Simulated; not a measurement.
A first try at an SCF with error handling of CaPb, space group P4/mmm, using the program, Python API.

At the Python prompt:
```pycon
>>> import warnings
>>> import dft as az
>>> KGRID = (4, 4, 3)
>>> OCCUPATIONS = "fermi_dirac"
>>> SMEARING_WIDTH = 0.1
>>> MAX_SCF = 50
>>> structure = (
...     az.Lattice.of((6.739871, 0.0, 0.0), (0.0, 6.739871, 0.0), (0.0, 0.0, 8.744609))
...     .atom("Ca", (0.0, 0.0, 0.0))
...     .atom("Pb", (0.5, 0.5, 0.5))
... )
>>> base = (
...     structure.calculation()
...     .functional(az.Functional.LDA)
...     .pseudopotentials("paw")
...     .basis(17 * az.Ha)
...     .kpoints(*KGRID, center="gamma")
...     .occupations(OCCUPATIONS, width=SMEARING_WIDTH)
...     .scf(max_iterations=MAX_SCF)
... )
>>> with warnings.catch_warnings(record=True) as caught:
...     warnings.simplefilter("always")
...     done = base.forces().stress().run(threads=1, backend="cpu")
...
>>> for item in caught:
...     if issubclass(item.category, (az.RunWarning, az.DeckWarning)):
...         print(item.category.__name__, "-", str(item.message)[:120])
...
>>> r = done.report
>>> r["free_energy_ev"]
-13369.340566272163
>>> r["mixing_algorithm"], r["preconditioner"], r["eigensolver"]
('MSR1', 'LDOS', 'band_cg')
>>> {key: value for key, value in r.items() if isinstance(value, (int, float)) and "ev" in key}
{'n_hpsi_unsolved_levels': 322, 'gap_by_band_count_ev': -0.3221962832768084, 'fermi_energy_ev': -1.441333627753125, 'harris_foulkes_ev': -13369.34056627236, 'scf_correction_max_component_ev_ang': 1.2243136656469658e-30, 'free_energy_ev': -13369.340566272163, 'internal_energy_ev': -13369.009266819481, 'lagrangian_ev': -13369.340566272163, 'energy_sigma0_ev': -13369.174916545822, 'lagrangian_sigma0_ev': -13369.174916545822, 'lagrangian_above_aufbau_ev': -0.21621371928812494, 'entropy_ts_ev': 0.33129945268227917}
>>> doubts = r["published_state_doubts"]
>>> if doubts or r.get("closed_by") != "deck_thresholds":
...     print("rejected:", doubts, r.get("closed_by"))
... else:
...     print(f"accepted: F = {r['free_energy_ev']:.5f} eV")
...
accepted: F = -13369.34057 eV
```

No error stopped it. What is wrong with the input all the same?

The fault: lengths in bohr are read as angstrom. The correction:

```diff
--- before
+++ after
@@
 
-KGRID = (4, 4, 3)
+KGRID = (7, 7, 5)
 OCCUPATIONS = "fermi_dirac"
@@
 structure = (
-    az.Lattice.of((6.739871, 0.0, 0.0), (0.0, 6.739871, 0.0), (0.0, 0.0, 8.744609))
+    az.Lattice.of((3.566636, 0.0, 0.0), (0.0, 3.566636, 0.0), (0.0, 0.0, 4.627512))
     .atom("Ca", (0.0, 0.0, 0.0))
```

Interactive session:
```pycon
[earlier lines as before]
>>> KGRID = (7, 7, 5)
>>> OCCUPATIONS = "fermi_dirac"
>>> SMEARING_WIDTH = 0.1
>>> MAX_SCF = 50
>>> structure = (
...     az.Lattice.of((3.566636, 0.0, 0.0), (0.0, 3.566636, 0.0), (0.0, 0.0, 4.627512))
...     .atom("Ca", (0.0, 0.0, 0.0))
...     .atom("Pb", (0.5, 0.5, 0.5))
... )
>>> base = (
...     structure.calculation()
...     .functional(az.Functional.LDA)
...     .pseudopotentials("paw")
...     .basis(17 * az.Ha)
...     .kpoints(*KGRID, center="gamma")
...     .occupations(OCCUPATIONS, width=SMEARING_WIDTH)
...     .scf(max_iterations=MAX_SCF)
... )
>>> with warnings.catch_warnings(record=True) as caught:
...     warnings.simplefilter("always")
...     done = base.forces().stress().run(threads=1, backend="cpu")
...
>>> for item in caught:
...     if issubclass(item.category, (az.RunWarning, az.DeckWarning)):
...         print(item.category.__name__, "-", str(item.message)[:120])
...
>>> r = done.report
>>> r["free_energy_ev"]
-13376.20647650612
>>> r["mixing_algorithm"], r["preconditioner"], r["eigensolver"]
('MSR1', 'Kerker', 'band_cg')
>>> {key: value for key, value in r.items() if isinstance(value, (int, float)) and "ev" in key}
{'n_hpsi_unsolved_levels': 546, 'gap_by_band_count_ev': -2.596875323170959, 'fermi_energy_ev': 9.13828614843573, 'harris_foulkes_ev': -13376.206476516329, 'scf_correction_max_component_ev_ang': 2.7610131682735413e-30, 'free_energy_ev': -13376.20647650612, 'internal_energy_ev': -13376.17519308854, 'lagrangian_ev': -13376.20647650612, 'energy_sigma0_ev': -13376.19083479733, 'lagrangian_sigma0_ev': -13376.19083479733, 'lagrangian_above_aufbau_ev': -0.017847670186274686, 'entropy_ts_ev': 0.03128341758094312}
>>> doubts = r["published_state_doubts"]
>>> if doubts or r.get("closed_by") != "deck_thresholds":
...     print("rejected:", doubts, r.get("closed_by"))
... else:
...     print(f"accepted: F = {r['free_energy_ev']:.5f} eV")
...
accepted: F = -13376.20648 eV
```

What to keep in mind:
- Absolute energies stand on the zero of these potentials, so only differences at equal settings mean something. A total without «per atom» is that of the cell as typed.
- For a metal this k-point mesh is coarse: on a finer one energies can move by several to tens of meV an atom and pressures by half a GPa or more, differences at one mesh by less.
- An absolute Fermi energy rests on an arbitrary zero of the periodic potential and has no direct meaning.
- A gap by band count of zero or less means overlapping bands, a metal.
- This cell is a computed structure, which may not be the phase found in nature.
- Levels are Kohn-Sham eigenvalues on this mesh, without spin-orbit coupling.
- Wall time of the script: 1.8 s on 1 thread of Arm Neoverse V2 (shared host), peak memory 0.38 GiB.
